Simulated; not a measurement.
RaF₂, space group Fm-3m, a calculation of the dielectric tensor and Born charges

Run with an electronic-structure code through its Python package.

`raf2.xyz`
```text
3
Lattice="0.0 3.184 3.184 3.184 0.0 3.184 3.184 3.184 0.0" Properties=species:S:1:pos:R:3 pbc="T T T"
Ra    0.00000000    0.00000000    0.00000000
F     1.59200000    1.59200000    1.59200000
F     4.77600000    4.77600000    4.77600000
```

`raf2.py`
```python
'''High-frequency dielectric tensor and Born charges of RaF2.'''

import dft as az
import numpy as np

xtal = az.Crystal.from_extxyz('raf2.xyz')

# an insulator: whole occupations
setup = (
    xtal.calculation()
    .functional('pbe')
    .basis(40 * az.Ry)
    .kpoints(mesh=(4, 4, 4))  # symmetry reduces this mesh to its irreducible points
    .occupations('fixed')  # no smearing
    .dielectric()
)
out = setup.run(threads=1, pin='off')
response = out.dielectric
eps = np.asarray(response.eps_inf)

values = np.linalg.eigvalsh(eps)
print('principal values of eps_inf:', np.round(values, 3))
print('refractive indices:', np.round(np.sqrt(values), 3))
for index, (site, z) in enumerate(zip(out.lattice.sites, response.zstar_e)):
    print('Born charge tensor of', site.symbol, index)
    print(np.round(z, 3) + 0.0)
print(f'charge neutrality missed by {response.zstar_sum_residual_pre_e:.4f} e before the sum rule')
```

```console
$ python raf2.py
principal values of eps_inf: [2.399 2.399 2.399]
refractive indices: [1.549 1.549 1.549]
Born charge tensor of Ra 0
[[2.639 0.    0.   ]
 [0.    2.639 0.   ]
 [0.    0.    2.639]]
Born charge tensor of F 1
[[-1.319  0.     0.   ]
 [ 0.    -1.319  0.   ]
 [ 0.     0.    -1.319]]
Born charge tensor of F 2
[[-1.319  0.     0.   ]
 [ 0.    -1.319  0.   ]
 [ 0.     0.    -1.319]]
charge neutrality missed by 0.0030 e before the sum rule
```

Reading the output:
- With fixed filling the reported Fermi level is the top filled level among the k-points of the SCF.
- The k-point mesh is coarse, and energy and stress weren't tested for convergence.
- Spin-orbit coupling, which matters for elements this heavy, is left out.
- The starting cell is as deposited in a crystallographic database; the results hold for this polymorph, which needn't be the stable one.
- This is the electronic (clamped-ion) response; a semilocal gap that is too small tends to raise it. 
- Finished in 74 s on 1 thread of Arm Neoverse N1, on a shared host, peak memory 0.61 GiB.

(Lines on the test bed's own set-up are left out of the output.)
